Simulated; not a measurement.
# MoS2(110) (R3m bulk, slab 6 Å thick) with one adsorbed S per surface cell: simulated STM

Aim: relax MoS2(110) (R3m bulk, slab 6 Å thick) with one adsorbed S per surface cell, then simulate its STM images at several biases, and see how charge moves on adsorption.

Computed with an electronic-structure code (DFT PBE+D3(BJ), scalar-relativistic, plane waves, PAW, unless a step's input says otherwise).

**1. The system as given**

The structure is triclinic, space group P1 (No. 1). Conventional cell: a = 5.478 Å, b = 6.390 Å, c = 26.426 Å, α = 90.00°, β = 90.00°, γ = 106.61°. Mo (site symmetry 1) has 4 S at 2.36 Å as nearest neighbours. S (site symmetry 1) has 2 Mo at 2.36 Å as nearest neighbours. Mo (site symmetry 1) is surrounded by 6 S at 2.36 Å. Around S (site symmetry 1) lie 3 Mo at 2.36 Å. Only part of the 16 independent sites is listed.

Structure file:

```
CELL_PARAMETERS angstrom
5.47848 0.00000 0.00000
1.82616 6.12333 0.00000
0.00000 0.00000 26.42600
ATOMIC_POSITIONS crystal
Mo 0.50000 0.00000 0.34057
S 0.75160 0.24520 0.34057
S 0.91510 0.75470 0.34057
Mo 0.00000 0.00000 0.40042
S 0.25160 0.24520 0.40042
S 0.41510 0.75470 0.40042
Mo 0.50000 0.00000 0.46027
S 0.75160 0.24520 0.46027
S 0.91510 0.75470 0.46027
Mo 0.00000 0.00000 0.52011
S 0.25160 0.24520 0.52011
S 0.41510 0.75470 0.52011
Mo 0.50000 0.00000 0.57996
S 0.75160 0.24520 0.57996
S 0.91510 0.75470 0.57996
S 0.75160 0.24520 0.65943
```

Slab cut from the bulk at the bulk's listed lattice constants, lower half held.

**2. Relaxing the atoms**

input.yaml reads:

```yaml
crystal:
  lattice:
    - [5.47847794, 0.0, 0.0]
    - [1.82615931, 6.12333, 0.0]
    - [0.0, 0.0, 26.4260014844]
  atoms:
    - { symbol: Mo, position: [0.5, 0.0, 0.3405736583], spin: 1.0 }
    - { symbol: S, position: [0.7516, 0.2452, 0.3405736583] }
    - { symbol: S, position: [0.9151, 0.7547, 0.3405736583] }
    - { symbol: Mo, position: [0.0, 0.0, 0.400420037], spin: 1.0 }
    - { symbol: S, position: [0.2516, 0.2452, 0.400420037] }
    - { symbol: S, position: [0.4151, 0.7547, 0.400420037] }
    - { symbol: Mo, position: [0.5, 0.0, 0.4602664065], spin: 1.0 }
    - { symbol: S, position: [0.7516, 0.2452, 0.4602664065] }
    - { symbol: S, position: [0.9151, 0.7547, 0.4602664065] }
    - { symbol: Mo, position: [0.0, 0.0, 0.520112776], spin: 1.0 }
    - { symbol: S, position: [0.2516, 0.2452, 0.520112776] }
    - { symbol: S, position: [0.4151, 0.7547, 0.520112776] }
    - { symbol: Mo, position: [0.5, 0.0, 0.5799591548], spin: 1.0 }
    - { symbol: S, position: [0.7516, 0.2452, 0.5799591548] }
    - { symbol: S, position: [0.9151, 0.7547, 0.5799591548] }
    - { symbol: S, position: [0.7516, 0.2452, 0.6594263417], spin: 2.0 }
basis:
  ecutwfc: 420.0
  fft_grid_basis: typed
kpoints:
  mp_grid: { grid: [5, 4, 1] }
hamiltonian:
  xc: pbe
  dispersion: d3bj
  pseudopotentials: { kind: paw }
scf:
  occupations: { method: gaussian, width: 0.05 }
output:
  forces: true
  eigenvalues: true
  populations: true
efield:
  axis: 3
  dipole_correction: true
  ramp_width: 0.04
magnetization:
  spin_polarized: true
relax:
  adjacent_minimum: "off"
  f_tol: 0.04
  max_steps: 40
  constraints: [{ sites: [0, 1, 2, 3, 4, 5] }]
```

Launch:

```sh
$ dft run input.yaml --threads 4 --pin off --max-ram 8847MiB --backend cpu --events-out ev --progress --plain --runs-dir out
```

The log of the run:

```text
Warning: RAYON_NUM_THREADS=4 ignored (pool sized by the plan → 4); use --threads N
Engine: dft, aarch64-unknown-linux-gnu
Pseudopotentials: kind: paw
Pseudopotential: Mo, paw, valence charge 14, recommended cutoff 420 eV (normal), Mo.paw
Pseudopotential: S, paw, valence charge 6, recommended cutoff 420 eV (normal), S.paw
Functional definition: PBE
  parameter kappa = 0.804
  parameter beta = 0.06672455060314922
  exchange = pbe_x(kappa = kappa, mu = beta*pi^2/3)
  correlation = pbe_c(beta = beta)
Crystal: 16 atoms, lattice volume = 886.501 Å³
Basis set: ecut = 420 eV, 17311 PW (Γ), exchange–correlation on 80×90×360 points (8 copies of the dense FFT grid, shifted against one another)
Bands: 88, of which v1, the nominal top of the filled ones, is band 68 counted from 1 (67 counted from 0)
Symmetry: 1 space group operations
k-points: 11 of 20 (time reversal used)
Non-local potential: Mo, projectors of the file, l = 0: 3, l = 1: 2, l = 2: 2, l = 3: 1
Non-local potential: S, projectors of the file, l = 0: 2, l = 1: 2, l = 2: 2
PAW form: soft (Blöchl's): semilocal exchange-correlation on the pseudo side does not see the compensation charge
PAW one-centre angular grid: Mo, 590 points (default); XC on 64 Gauss nodes
PAW one-centre angular grid: S, 110 points (default); XC on 64 Gauss nodes
Initial density: superposition of atomic densities (neutral atoms: chi_scale 0, normalization atom)
Starting moments: Σ|m| = 7 μB on 6 of 16 sites
Initial wavefunctions: pseudopotential atomic-orbital guess
Functional: x = pbe(κ = 0.804, μ = 0.2195149727645171), c = pbe(β = 0.06672455060314922)
SCF iter   1: F=—  HF=-34717.932667 eV  |F-HF|=—  |Δ(HF+E_count)|=         —  Δρ=2.69e-2 (↑2.69e-2 ↓2.03e-2)  dr2=3.05e1  dr2_m=6.77e-1  M=2.044 μB ∫|m|=3.552 μB  β_m=0.42  ethr=3.10e-3  p=-0.000 e·Å  D=-1.21e-8 V/Å  ΔV_dip=0.00 eV  dr2_dipole=8.01e-2  V_vac-E_F(+/−)=5.66/5.66 eV  ⟨swp⟩=10.4  Hψ=10404  notcnv=0
Mixer restart at iter 1: flushing history
efield: sawtooth ramp at fractional position 0.9800 (placed from the atoms, in the widest stretch of the axis that holds none; the zero of the levels goes with the place), width 0.0400; the density the first Hamiltonian is built on has a dipole p = -0.000 e·Å; the dipole correction subtracts the counter field D = -1.21e-8 V/Å, which shifts the + side's vacuum level by +0.00 eV against the − side's; the planar-averaged density in the ramp window peaks in size at 5.7e-7 e/Å³
preconditioner: auto → LDOS  [metal: Δε(μ)=0.078 eV  Ē_g=8.254 eV  σ=0.050 eV  W_gap=0.49  n_scr=112 (ndim 8)  ℏωp=12.2 eV  f_vac=0.594  D(μ)=13.80/eV (n_scr^D=72)]
spin=Collinear: LDOS preconditioning applied to the charge; magnetization (m = ρ↑ − ρ↓) channel mixes plain (no charge-response kernel on spin).
SCF iter   2: F=—  HF=-34712.905221 eV  |F-HF|=—  |Δ(HF+E_count)|=    5.03e0  Δρ=1.61e-2 (↑1.61e-2 ↓1.28e-2)  dr2=1.05e1  dr2_m=3.26e-1  M=1.517 μB ∫|m|=3.067 μB  β_m=0.46  ethr=3.10e-3  p=-0.026 e·Å  D=-5.39e-3 V/Å  ΔV_dip=0.14 eV  dr2_dipole=2.87e-2  V_vac-E_F(+/−)=5.52/5.37 eV  ⟨swp⟩=3.0  Hψ=3601  notcnv=0  defer=302
density mixer auto → msr1: a metal under ldos (density of states about μ 0.80 of a free-electron gas's, 112 screened modes)
SCF iter   3: F=—  HF=-34711.859645 eV  |F-HF|=—  |Δ(HF+E_count)|=    1.05e0  Δρ=5.32e-3 (↑5.05e-3 ↓5.32e-3)  dr2=9.38e-1  dr2_m=5.64e-2  M=0.926 μB ∫|m|=2.188 μB  β_m=0.61  ethr=3.10e-3  p=-0.078 e·Å  D=-1.59e-2 V/Å  ΔV_dip=0.42 eV  dr2_dipole=1.25e-1  V_vac-E_F(+/−)=5.31/4.89 eV  ⟨swp⟩=3.5  Hψ=3456  notcnv=0  defer=302
SCF iter   4: F=—  HF=-34712.170863 eV  |F-HF|=—  |Δ(HF+E_count)|=   3.11e-1  Δρ=2.51e-3 (↑2.51e-3 ↓1.93e-3)  dr2=1.28e-1  dr2_m=2.07e-2  M=0.555 μB ∫|m|=1.486 μB  β_m=0.65  ethr=6.89e-4  p=-0.145 e·Å  D=-2.97e-2 V/Å  ΔV_dip=0.78 eV  dr2_dipole=7.21e-3  V_vac-E_F(+/−)=5.31/4.53 eV  ⟨swp⟩=3.1  Hψ=3085  notcnv=0  defer=317
[... 37 lines left out ...]
Free energy (F): -34713.853160 eV
Harris-Foulkes:  -34713.853160 eV  (|F-HF|=1.26e-8)
Internal energy: -34713.852918 eV  (E = F + TS)
E sigma→0 (E₀):  -34713.853039 eV
Entropy (-TS):   -0.000242 eV (-0.015 meV/atom)
Fermi energy:    0.296403 eV
Dipole field:    D = -0.022525 V/Å  (p = -0.110352 e·Å, saw-weighted, corrected)
Work function:   Φ+ = 4.9066 eV   Φ− = 4.3113 eV
Levels:          The Fermi level and band energies are counted from a zero that moves with the ramp; work functions are not
--- Per-component energies (eV) ---
  E_band       = -2173.919120
  E_kinetic    = 3380.511699
  E_local      = -112331.987247  (includes V_loc(G=0)·N_el)
  E_nonlocal   = 1029.235235
  E_hartree    = 54313.147029
  E_xc         = -1982.172009
  E_vxc        = -2101.976387  (∫ρ·V_xc dr)
  E_paw        = -22609.220688  (= ΣΔE_a)
  E_vpaw       = -773.454967  (= ΣTr[D̂ρ^β])
  E_aug_tail   = 0.000210  (compensation charges beyond the density's cutoff)
  E_efield     = 0.001243  (sawtooth field / dipole correction)
  E_vefield    = -2.537398  (∫n·V_field dr)
  E_ewald      = 43491.644421
  E_disp       = -5.012811  (pairwise vdW)
  E_smearing   = -0.000242  (= −TS)
  E_closure    = 0.000000  (closes the sum)
  Σ components = -34713.853160   (vs F -34713.853160, Δ=0.00e0)
--- Forces (eV/Å), atoms counted from 1 ---
  atom   1  Mo     1.24516426     0.02495026     1.53966739
  atom   2  S     -0.69898055     0.06632604    -0.54852949
  atom   3  S     -0.62950068    -0.08283277    -0.56892561
  atom   4  Mo     0.00208149     0.06382318     0.30935694
  atom   5  S      0.05111802     0.63302930    -0.29591130
  atom   6  S      0.02197956    -0.70611492    -0.44396826
  atom   7  Mo     0.00462916    -0.00392115    -0.00357457
  atom   8  S      0.00152167     0.00399386    -0.00165130
  atom   9  S     -0.00135934    -0.00190957    -0.00439605
  atom  10  Mo     0.00737178     0.00863464     0.01384001
  atom  11  S      0.00407654    -0.01145507     0.00209310
  atom  12  S      0.00346758     0.00525890    -0.00532148
  atom  13  Mo    -0.00342998     0.02077619    -0.01676540
  atom  14  S     -0.00574602     0.00060762    -0.01467198
  atom  15  S      0.00099525    -0.00083924     0.01672033
  atom  16  S     -0.00340226    -0.02033672     0.02206302
  max |Σ_I F_I| component: 2.54e-5 eV/Å
--- Band table (eV; the first three rows and the last of 22) ---
[... 4 lines left out ...]
--- Relaxed structure (10 steps of the walk, 10 accepted, 0 SCFs on fresh bases) ---
  F+E_penalty+E_count = -34713.85315988 eV   max|allowed force component| = 2.206e-2 eV/Å
  atoms:
    - { symbol: Mo, position: [0.5, 0.0, 0.3405736583] }
    - { symbol: S, position: [0.7515999999999999, 0.24519999999999997, 0.3405736583] }
    - { symbol: S, position: [0.9151, 0.7547, 0.3405736583] }
    - { symbol: Mo, position: [0.0, 0.0, 0.400420037] }
    - { symbol: S, position: [0.25160000000000005, 0.24519999999999997, 0.400420037] }
    - { symbol: S, position: [0.41509999999999997, 0.7547, 0.400420037] }
    - { symbol: Mo, position: [0.4962789787123704, -0.0018427121644339665, 0.4617460756179112] }
    - { symbol: S, position: [0.749229622734734, 0.2497513815719539, 0.4626387832201765] }
    - { symbol: S, position: [0.9202526527070498, 0.7484635193199822, 0.4622298092682507] }
    - { symbol: Mo, position: [0.010340751877546541, -0.0032451137822866794, 0.5238972877068835] }
    - { symbol: S, position: [0.24253568336444714, 0.25856073990946477, 0.5210553207912302] }
    - { symbol: S, position: [0.41874834202861244, 0.734661391464334, 0.519931553361073] }
    - { symbol: Mo, position: [0.5193440291790857, -0.005169675881298195, 0.5736309613810314] }
    - { symbol: S, position: [0.7322473704842232, 0.2860555720668475, 0.5791795547846743] }
    - { symbol: S, position: [0.9212239854676036, 0.7555570592382619, 0.5844877484444799] }
    - { symbol: S, position: [0.5603678053254548, 0.20983144261758602, 0.6433711163561108] }
--- Löwdin populations: 16 sites ---
  site symbol       q [e]    m [muB]
     0     Mo     13.5042    -0.0000
     1      S      6.2092     0.0000
     2      S      6.2154     0.0000
     3     Mo     13.6717     0.0000
     4      S      5.9988     0.0000
     5      S      5.9976     0.0000
     6     Mo     13.6771     0.0000
     7      S      6.0968     0.0000
     8      S      6.0790     0.0000
     9     Mo     13.6783     0.0000
    10      S      6.0376    -0.0000
    11      S      6.0380    -0.0000
    12     Mo     13.5496    -0.0000
    13      S      5.9083     0.0000
    14      S      6.1959    -0.0000
    15      S      6.0625     0.0000
  spilling = 0.007940 (of n_electrons = 136.000000)
```

Wall time 13 min (4 threads of Arm Neoverse V2, shared host); peak memory 2.6 GiB.

Step by step:

| step | E - E(step 1) (eV/cell) | largest force component (eV/Å) |
| --- | --- | --- |
| 1 | 0.0000 | 1.8401 |
| 2 | -0.6369 | 1.3666 |
| 3 | -0.9581 | 0.9703 |
| 4 | -1.2104 | 0.8875 |
| 5 | -1.3884 | 0.5423 |
| 6 | -1.4905 | 0.3539 |
| 7 | -1.5431 | 0.2625 |
| 8 | -1.5555 | 0.1592 |
| 9 | -1.5573 | 0.0764 |
| 10 | -1.5584 | 0.0221 |

Step 1 is the start.

A dipole layer in the vacuum cancels the field that periodic copies would set up if the slab's two faces differ.

Atoms 1, 2, 3, 4, 5, 6 (counted from 1; the input counts from 0) are held at their places.

This gives gap on the mesh 0.16 eV (a mesh can miss band crossings, so it may be none); dipole along +c -0.110 e·Å per cell.

(Continued in part 2 of 3.)
